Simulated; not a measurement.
# MgCu4Sn: one candidate structure, part 2 of 2

Where does MgCu4Sn go from the start given, structure reported for this formula (F-43m, No. 216)?

DFT PBE, scalar-relativistic, plane waves, PAW. Earlier steps stand in the parts before.

## 4. Variant: occupations.method cold, occupations.width 0.01

The COD entry's cell or inner coordinates are ideal or old and differ from later refinements, so a difference from it is no clean test against experiment.

Input file input.yaml:

```yaml
crystal:
  lattice:
    - [0.0, 3.5420012375, 3.5420012375]
    - [3.5420012375, 0.0, 3.5420012375]
    - [3.5420012375, 3.5420012375, 0.0]
  atoms:
    - { symbol: Mg, position: [0.75, 0.75, 0.75] }
    - { symbol: Cu, position: [0.3754885807, 0.8735342578, 0.3754885807] }
    - { symbol: Cu, position: [0.3754885807, 0.3754885807, 0.8735342578] }
    - { symbol: Cu, position: [0.3754885807, 0.3754885807, 0.3754885807] }
    - { symbol: Cu, position: [0.8735342578, 0.3754885807, 0.3754885807] }
    - { symbol: Sn, position: [0.0, 0.0, 0.0] }
basis:
  ecutwfc: 420
kpoints:
  mp_grid: { grid: [10, 10, 10] }
hamiltonian:
  xc: pbe
scf:
  occupations: { method: cold, width: 0.01 }
output:
  forces: true
  eigenvalues: true
  stress: true
```

Started as:

```sh
$ dft run input.yaml --threads 1 --pin off --max-ram 2560MiB --backend cpu --events-out ev --progress --plain --runs-dir out
```

The log of the run, cut to the lines that bear on the results:

```text
Warning: RAYON_NUM_THREADS=1 ignored (pool sized by the plan → 1); use --threads N
[...]
Pseudopotentials: kind: paw
Pseudopotential: Mg, paw, valence charge 10, recommended cutoff 420 eV (normal), Mg.paw
Pseudopotential: Cu, paw, valence charge 19, recommended cutoff 420 eV (normal), Cu.paw
Pseudopotential: Sn, paw, valence charge 14, recommended cutoff 420 eV (normal), Sn.paw
Functional definition: PBE
[...]
Crystal: 6 atoms, lattice volume = 88.874 Å³
Basis set: ecut = 420 eV, 1807 PW (Γ), exchange–correlation on 72×72×72 points (8 copies of the dense FFT grid, shifted against one another)
Bands: 60, of which v1, the nominal top of the filled ones, is band 50 counted from 1 (49 counted from 0)
Symmetry: 24 space group operations
Space group: F-43m (ITA 216), of the structure as read, at distance tolerance 4.5e-5 Å
k-points: 47 of 1000 (time reversal used)
[...]
SCF converged after 7 iterations
Stability not checked: this state was not tested for a lower state beside it, because cold or Methfessel-Paxton smearing, or corrected tetrahedra, fill the levels in a way that the test cannot read (fill_not_monotonic; see scf.lower_state_search)
Free energy (F): -34449.479992 eV
[...]
E sigma→0 (E₀):  -34449.479983 eV
Entropy (-TS):   -0.000026 eV (-0.004 meV/atom)
Fermi energy:    13.883375 eV
[...]
--- Forces (eV/Å), atoms counted from 1 ---
  atom   1  Mg    -0.00000000    -0.00000000     0.00000000
  atom   2  Cu    -0.00154815     0.00154815    -0.00154815
  atom   3  Cu    -0.00154815    -0.00154815     0.00154815
  atom   4  Cu     0.00154815     0.00154815     0.00154815
  atom   5  Cu     0.00154815    -0.00154815    -0.00154815
  atom   6  Sn    -0.00000000    -0.00000000     0.00000000
[...]
--- Stress (GPa, compression-positive) ---
       -0.018213       0.000000      -0.000000
       -0.000000      -0.018213       0.000000
       -0.000000       0.000000      -0.018213
  P = ⅓ Tr σ = -0.0182 GPa (-0.182 kbar)
--- Band table (eV; the first three rows and the last of 47) ---
[...]
```

It took 29 s on 1 thread of Arm Neoverse V1, shared host; peak memory 0.45 GiB.

```
    run     ending        energy change  pressure (GPa)  gap (eV)  force (eV/Å)  cycles     time
 step 3  converged                    0             0.0      0.00          0.00       -  2.8 min
variant  converged  +0.1 meV/atom (σ→0)             0.0      0.00          0.00       7     29 s
```

Changing the smearing hardly moves the energy: +0.1 meV/atom.

## 5. Results

This closing draws on all 2 parts. Changes of volume or cell count from the first structure of part 1.

Formation energies count from the elements, computed with the same settings in runs not shown here.

```
                          quantity                                                                      value
               cell (conventional)  a = 7.084 Å, b = 7.084 Å, c = 7.084 Å, α = 90.00°, β = 90.00°, γ = 90.00°
                       space group                                                            F-43m (No. 216)
                            volume                                                              14.81 Å³/atom
                   gap on the mesh                                                               none (metal)
formation energy from the elements                                                             -0.128 eV/atom
```

**Reading.** The space group stayed F-43m, and from the first guess the volume went from 14.55 to 14.81 Å³/atom. With -0.13 eV/atom it lies under the elements, which doesn't yet make it stable against other compounds of them.
